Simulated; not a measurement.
# WHO (sextet): wB97M-V, B2PLYP over vertical spin and charge gaps, def2-QZVPP

Aim: run WHO (sextet) with these functionals over vertical spin and charge gaps, and hold them against the top wave-function level at the same points.

Computed with an electronic-structure code, Gaussian basis. Level: def2-QZVPP, all electrons in the functionals, frozen cores in the correlation of double hybrids and RPA.

Plan: wB97M-V, B2PLYP, at charge 0, sextet; charge 0, quartet; charge 0, octet; charge 1, quintet; charge 1, septet.

**1. What is computed**

The geometry is a PBE0/def2-TZVP stationary point (not a proven minimum). No spin-orbit coupling is included. Elements past krypton take def2 core potentials.

3 atoms, charge 0, spin multiplicity 6.

Atoms are counted from 1 here; the program's logs count them from 0.

Bond lengths: W1–O2 1.921 Å, O2–H3 0.962 Å. Angles: W1–O2–H3 119.2°.

As a file:

```xyz
3

W     0.00000    0.00555    0.16500
O     0.00000   -0.10806   -1.75285
H     0.00000    0.70239   -2.27125
```

No dispersion term is added; wB97M-V holds VV10 nonlocal correlation.

The geometry shown and the zero of energy belong to the point charge 0, sextet. The yardstick, UCCSD(T), and other wave-function levels (R restricted, U unrestricted, valence and pair active spaces) come from earlier runs.

**2. wB97M-V, charge 0, sextet**

in.yaml reads:

```yaml
crystal:
  periodic: [false, false, false]
  atoms:
    - {symbol: W, position_ang: [0.000000, 0.005553, 0.165001]}
    - {symbol: O, position_ang: [0.000000, -0.108057, -1.752846]}
    - {symbol: H, position_ang: [0.000000, 0.702391, -2.271247]}
basis:
  gaussian: {orbitals: "def2-QZVPP.json"}
magnetization: {spin_polarized: true, initial_magnetization: 5}
hamiltonian: {xc: {name: wB97M-V}}
output: {orbitals: {seedname: orbitals}}
```

Launch:

```bash
$ dft run in.yaml --threads 2 --pin off --events-out ev --progress --plain --max-ram 16896MiB --backend cuda --devices 0, --max-vram 18GiB
```

Log:

```text
Functional definition: wB97M-V
  name "wB97M-V"
  cite "Mardirossian & Head-Gordon, J. Chem. Phys. 144, 214110 (2016) doi:10.1063/1.4952647"
  cite "Becke, J. Chem. Phys. 107, 8554 (1997) doi:10.1063/1.475007"
  cite "Vydrov & Van Voorhis, J. Chem. Phys. 133, 244103 (2010) doi:10.1063/1.3521275"
  # Of w^i u^j: cxij and so on, Table III.
  parameter omega = 0.3/bohr
  parameter cx = 0.15
  parameter cx01 = 1.007
  parameter cx10 = 0.259
  parameter css00 = 0.443
  parameter css04 = -1.437
  parameter css10 = -4.535
  parameter css20 = -3.390
  parameter css43 = 4.278
  parameter cos00 = 1.000
  parameter cos10 = 1.358
  parameter cos20 = 2.924
  parameter cos21 = -8.812
  parameter cos60 = -1.390
  parameter cos61 = 9.142
  parameter b = 6.0
  parameter c = 0.01
  gx(w, u) = 1 - cx + cx01*u + cx10*w
  gss(w, u) = css00 + css04*u^4 + css10*w + css20*w^2 + css43*w^4*u^3
  gos(w, u) = cos00 + cos10*w + (cos20 + cos21*u)*w^2 + (cos60 + cos61*u)*w^6
  exchange = spin_sum(e_x_unif_sr(omega)*gx(b97_w, b97_u_x)) + cx*exact_x_sr(omega) + exact_x_lr(omega)
  correlation = spin_sum(e_c_pw_mod_same_spin*gss(b97_w, b97_u_same))
      + integral(e_c_pw_mod_opposite_spin*gos(b97_w_opposite, b97_u_opposite)) + vv10(b, c)
678 factors; their error is unknown
154 factors; integrals over basis functions are off by at most 5.6e-4 eV
mean field evaluation 1: about -3879.7625 eV, gradient 3.5e1 eV
mean field evaluation 2: about -3875.3063 eV, gradient 5.1e1 eV
mean field evaluation 4: about -3884.1980 eV, gradient 1.6e0 eV
mean field evaluation 8: about -3884.2615 eV, gradient 1.3e-1 eV
mean field evaluation 16: about -3884.2711 eV, gradient 4.1e-3 eV
mean field evaluation 32: about -3883.6906 eV, gradient 3.9e0 eV
mean field -3884.27107847 eV, -142.7443292804 hartree, gradient 1.3e-5 eV, S^2 8.756557; 3 other end points of the search recorded, 0 dependent functions left out
reference -3884.27112181 eV, -142.7443308730 hartree; 14, 9 occupied and 154, 159 virtual orbitals, 678 factors
Total energy: -3884.27112181 eV, -142.7443308730 hartree
```

Run time: 4.6 s. Hardware: 1 × H100 (card shared with other runs) with 2 threads of AMD EPYC 7R13, shared host; peak host memory 0.97 GiB.

From the report: ⟨S²⟩ of the determinant 8.757 (pure sextet: 8.75).

**3. wB97M-V, charge 0, quartet**

in.yaml, as its differences from that of step 2:

```diff
@@ -8,3 +8,3 @@
   gaussian: {orbitals: "def2-QZVPP.json"}
-magnetization: {spin_polarized: true, initial_magnetization: 5}
+magnetization: {spin_polarized: true, initial_magnetization: 3}
 hamiltonian: {xc: {name: wB97M-V}}
```

Same command.

Log:

```text
Functional definition: wB97M-V
  name "wB97M-V"
  cite "Mardirossian & Head-Gordon, J. Chem. Phys. 144, 214110 (2016) doi:10.1063/1.4952647"
  cite "Becke, J. Chem. Phys. 107, 8554 (1997) doi:10.1063/1.475007"
  cite "Vydrov & Van Voorhis, J. Chem. Phys. 133, 244103 (2010) doi:10.1063/1.3521275"
  # Of w^i u^j: cxij and so on, Table III.
  parameter omega = 0.3/bohr
  parameter cx = 0.15
  parameter cx01 = 1.007
  parameter cx10 = 0.259
  parameter css00 = 0.443
  parameter css04 = -1.437
  parameter css10 = -4.535
  parameter css20 = -3.390
  parameter css43 = 4.278
  parameter cos00 = 1.000
  parameter cos10 = 1.358
  parameter cos20 = 2.924
  parameter cos21 = -8.812
  parameter cos60 = -1.390
  parameter cos61 = 9.142
  parameter b = 6.0
  parameter c = 0.01
  gx(w, u) = 1 - cx + cx01*u + cx10*w
  gss(w, u) = css00 + css04*u^4 + css10*w + css20*w^2 + css43*w^4*u^3
  gos(w, u) = cos00 + cos10*w + (cos20 + cos21*u)*w^2 + (cos60 + cos61*u)*w^6
  exchange = spin_sum(e_x_unif_sr(omega)*gx(b97_w, b97_u_x)) + cx*exact_x_sr(omega) + exact_x_lr(omega)
  correlation = spin_sum(e_c_pw_mod_same_spin*gss(b97_w, b97_u_same))
      + integral(e_c_pw_mod_opposite_spin*gos(b97_w_opposite, b97_u_opposite)) + vv10(b, c)
678 factors; their error is unknown
154 factors; integrals over basis functions are off by at most 5.6e-4 eV
mean field evaluation 1: about -3879.6938 eV, gradient 3.5e1 eV
mean field evaluation 2: about -3870.0701 eV, gradient 6.3e1 eV
mean field evaluation 4: about -3884.0782 eV, gradient 1.7e0 eV
mean field evaluation 8: about -3884.1369 eV, gradient 1.2e-1 eV
mean field evaluation 16: about -3884.1467 eV, gradient 8.7e-3 eV
mean field evaluation 32: about -3884.1467 eV, gradient 1.2e-4 eV
mean field -3884.14671809 eV, -142.7397591205 hartree, gradient 8.6e-6 eV, S^2 3.825860; 4 other end points of the search recorded, 0 dependent functions left out
reference -3884.14676337 eV, -142.7397607847 hartree; 13, 10 occupied and 155, 158 virtual orbitals, 678 factors
Total energy: -3884.14676337 eV, -142.7397607847 hartree
```

Run time: 6.5 s. Hardware: 1 × H100 (card shared with other runs) with 2 threads of AMD EPYC 7R13, shared host; peak host memory 0.99 GiB.

From the report: ⟨S²⟩ of the determinant 3.826 (pure quartet: 3.75).

From charge 0, sextet: +2.9 kcal/mol.

**4. wB97M-V, charge 0, octet**

in.yaml, as its differences from that of step 3:

```diff
@@ -8,3 +8,3 @@
   gaussian: {orbitals: "def2-QZVPP.json"}
-magnetization: {spin_polarized: true, initial_magnetization: 3}
+magnetization: {spin_polarized: true, initial_magnetization: 7}
 hamiltonian: {xc: {name: wB97M-V}}
```

Launched as before.

Log:

```text
Functional definition: wB97M-V
  name "wB97M-V"
  cite "Mardirossian & Head-Gordon, J. Chem. Phys. 144, 214110 (2016) doi:10.1063/1.4952647"
  cite "Becke, J. Chem. Phys. 107, 8554 (1997) doi:10.1063/1.475007"
  cite "Vydrov & Van Voorhis, J. Chem. Phys. 133, 244103 (2010) doi:10.1063/1.3521275"
  # Of w^i u^j: cxij and so on, Table III.
  parameter omega = 0.3/bohr
  parameter cx = 0.15
  parameter cx01 = 1.007
  parameter cx10 = 0.259
  parameter css00 = 0.443
  parameter css04 = -1.437
  parameter css10 = -4.535
  parameter css20 = -3.390
  parameter css43 = 4.278
  parameter cos00 = 1.000
  parameter cos10 = 1.358
  parameter cos20 = 2.924
  parameter cos21 = -8.812
  parameter cos60 = -1.390
  parameter cos61 = 9.142
  parameter b = 6.0
  parameter c = 0.01
  gx(w, u) = 1 - cx + cx01*u + cx10*w
  gss(w, u) = css00 + css04*u^4 + css10*w + css20*w^2 + css43*w^4*u^3
  gos(w, u) = cos00 + cos10*w + (cos20 + cos21*u)*w^2 + (cos60 + cos61*u)*w^6
  exchange = spin_sum(e_x_unif_sr(omega)*gx(b97_w, b97_u_x)) + cx*exact_x_sr(omega) + exact_x_lr(omega)
  correlation = spin_sum(e_c_pw_mod_same_spin*gss(b97_w, b97_u_same))
      + integral(e_c_pw_mod_opposite_spin*gos(b97_w_opposite, b97_u_opposite)) + vv10(b, c)
678 factors; their error is unknown
154 factors; integrals over basis functions are off by at most 5.6e-4 eV
mean field evaluation 1: about -3875.6842 eV, gradient 2.1e1 eV
mean field evaluation 2: about -3877.2103 eV, gradient 1.4e1 eV
mean field evaluation 4: about -3878.0929 eV, gradient 1.1e0 eV
mean field evaluation 8: about -3878.1280 eV, gradient 1.6e-1 eV
mean field evaluation 16: about -3878.1397 eV, gradient 7.7e-3 eV
mean field evaluation 32: about -3877.8516 eV, gradient 6.3e0 eV
mean field -3878.13965822 eV, -142.5190037421 hartree, gradient 1.7e-5 eV, S^2 15.753920; 5 other end points of the search recorded, 0 dependent functions left out
reference -3878.13970082 eV, -142.5190053075 hartree; 15, 8 occupied and 153, 160 virtual orbitals, 678 factors
Total energy: -3878.13970082 eV, -142.5190053075 hartree
```

Run time: 4.8 s. Hardware: 1 × H100 (card shared with other runs) with 2 threads of AMD EPYC 7R13, shared host; peak host memory 0.98 GiB.

From the report: ⟨S²⟩ of the determinant 15.754 (pure octet: 15.75).

From charge 0, sextet: +141.4 kcal/mol.

**5. wB97M-V, charge 1, quintet**

in.yaml, as its differences from that of step 4:

```diff
@@ -8,3 +8,4 @@
   gaussian: {orbitals: "def2-QZVPP.json"}
-magnetization: {spin_polarized: true, initial_magnetization: 7}
+total_charge: 1
+magnetization: {spin_polarized: true, initial_magnetization: 4}
 hamiltonian: {xc: {name: wB97M-V}}
```

The command is unchanged.

Log:

```text
Functional definition: wB97M-V
  name "wB97M-V"
  cite "Mardirossian & Head-Gordon, J. Chem. Phys. 144, 214110 (2016) doi:10.1063/1.4952647"
  cite "Becke, J. Chem. Phys. 107, 8554 (1997) doi:10.1063/1.475007"
  cite "Vydrov & Van Voorhis, J. Chem. Phys. 133, 244103 (2010) doi:10.1063/1.3521275"
  # Of w^i u^j: cxij and so on, Table III.
  parameter omega = 0.3/bohr
  parameter cx = 0.15
  parameter cx01 = 1.007
  parameter cx10 = 0.259
  parameter css00 = 0.443
  parameter css04 = -1.437
  parameter css10 = -4.535
  parameter css20 = -3.390
  parameter css43 = 4.278
  parameter cos00 = 1.000
  parameter cos10 = 1.358
  parameter cos20 = 2.924
  parameter cos21 = -8.812
  parameter cos60 = -1.390
  parameter cos61 = 9.142
  parameter b = 6.0
  parameter c = 0.01
  gx(w, u) = 1 - cx + cx01*u + cx10*w
  gss(w, u) = css00 + css04*u^4 + css10*w + css20*w^2 + css43*w^4*u^3
  gos(w, u) = cos00 + cos10*w + (cos20 + cos21*u)*w^2 + (cos60 + cos61*u)*w^6
  exchange = spin_sum(e_x_unif_sr(omega)*gx(b97_w, b97_u_x)) + cx*exact_x_sr(omega) + exact_x_lr(omega)
  correlation = spin_sum(e_c_pw_mod_same_spin*gss(b97_w, b97_u_same))
      + integral(e_c_pw_mod_opposite_spin*gos(b97_w_opposite, b97_u_opposite)) + vv10(b, c)
678 factors; their error is unknown
154 factors; integrals over basis functions are off by at most 5.6e-4 eV
mean field evaluation 1: about -3859.5173 eV, gradient 7.0e1 eV
mean field evaluation 2: about -3740.7242 eV, gradient 1.6e2 eV
mean field evaluation 4: about -3875.8235 eV, gradient 4.6e0 eV
mean field evaluation 8: about -3876.0828 eV, gradient 8.8e-1 eV
mean field evaluation 16: about -3876.9202 eV, gradient 1.4e-1 eV
mean field evaluation 32: about -3876.3074 eV, gradient 5.6e0 eV
mean field -3876.92029234 eV, -142.4741928727 hartree, gradient 3.3e-6 eV, S^2 6.023387; 5 other end points of the search recorded, 0 dependent functions left out
reference -3876.92033239 eV, -142.4741943443 hartree; 13, 9 occupied and 155, 159 virtual orbitals, 678 factors
Total energy: -3876.92033239 eV, -142.4741943443 hartree
```

Wall time 6 s (1 × H100 (card shared with other runs) with 2 threads of AMD EPYC 7R13, shared host); peak host memory 0.99 GiB.

From the report: ⟨S²⟩ of the determinant 6.023 (pure quintet: 6.00).

From charge 0, sextet: +169.5 kcal/mol.

**6. wB97M-V, charge 1, septet**

in.yaml, as its differences from that of step 5:

```diff
@@ -9,3 +9,3 @@
 total_charge: 1
-magnetization: {spin_polarized: true, initial_magnetization: 4}
+magnetization: {spin_polarized: true, initial_magnetization: 6}
 hamiltonian: {xc: {name: wB97M-V}}
```

Same command.

Log:

```text
Functional definition: wB97M-V
  name "wB97M-V"
  cite "Mardirossian & Head-Gordon, J. Chem. Phys. 144, 214110 (2016) doi:10.1063/1.4952647"
  cite "Becke, J. Chem. Phys. 107, 8554 (1997) doi:10.1063/1.475007"
  cite "Vydrov & Van Voorhis, J. Chem. Phys. 133, 244103 (2010) doi:10.1063/1.3521275"
  # Of w^i u^j: cxij and so on, Table III.
  parameter omega = 0.3/bohr
  parameter cx = 0.15
  parameter cx01 = 1.007
  parameter cx10 = 0.259
  parameter css00 = 0.443
  parameter css04 = -1.437
  parameter css10 = -4.535
  parameter css20 = -3.390
  parameter css43 = 4.278
  parameter cos00 = 1.000
  parameter cos10 = 1.358
  parameter cos20 = 2.924
  parameter cos21 = -8.812
  parameter cos60 = -1.390
  parameter cos61 = 9.142
  parameter b = 6.0
  parameter c = 0.01
  gx(w, u) = 1 - cx + cx01*u + cx10*w
  gss(w, u) = css00 + css04*u^4 + css10*w + css20*w^2 + css43*w^4*u^3
  gos(w, u) = cos00 + cos10*w + (cos20 + cos21*u)*w^2 + (cos60 + cos61*u)*w^6
  exchange = spin_sum(e_x_unif_sr(omega)*gx(b97_w, b97_u_x)) + cx*exact_x_sr(omega) + exact_x_lr(omega)
  correlation = spin_sum(e_c_pw_mod_same_spin*gss(b97_w, b97_u_same))
      + integral(e_c_pw_mod_opposite_spin*gos(b97_w_opposite, b97_u_opposite)) + vv10(b, c)
678 factors; their error is unknown
154 factors; integrals over basis functions are off by at most 5.6e-4 eV
mean field evaluation 1: about -3868.5913 eV, gradient 3.8e1 eV
mean field evaluation 2: about -3869.9637 eV, gradient 3.2e1 eV
mean field evaluation 4: about -3873.0318 eV, gradient 1.0e0 eV
mean field evaluation 8: about -3873.0548 eV, gradient 8.7e-2 eV
mean field evaluation 16: about -3873.0630 eV, gradient 3.0e-3 eV
mean field evaluation 32: about -3873.0476 eV, gradient 2.4e0 eV
mean field -3873.06298366 eV, -142.3324393931 hartree, gradient 1.4e-5 eV, S^2 12.004135; 1 other end points of the search recorded, 0 dependent functions left out
reference -3873.06302759 eV, -142.3324410074 hartree; 14, 8 occupied and 154, 160 virtual orbitals, 678 factors
Total energy: -3873.06302759 eV, -142.3324410074 hartree
```

Wall time 6 s (1 × H100 (card shared with other runs) with 2 threads of AMD EPYC 7R13, shared host); peak host memory 0.99 GiB.

From the report: ⟨S²⟩ of the determinant 12.004 (pure septet: 12.00).

From charge 0, sextet: +258.5 kcal/mol.

(Continued in part 2 of 2.)
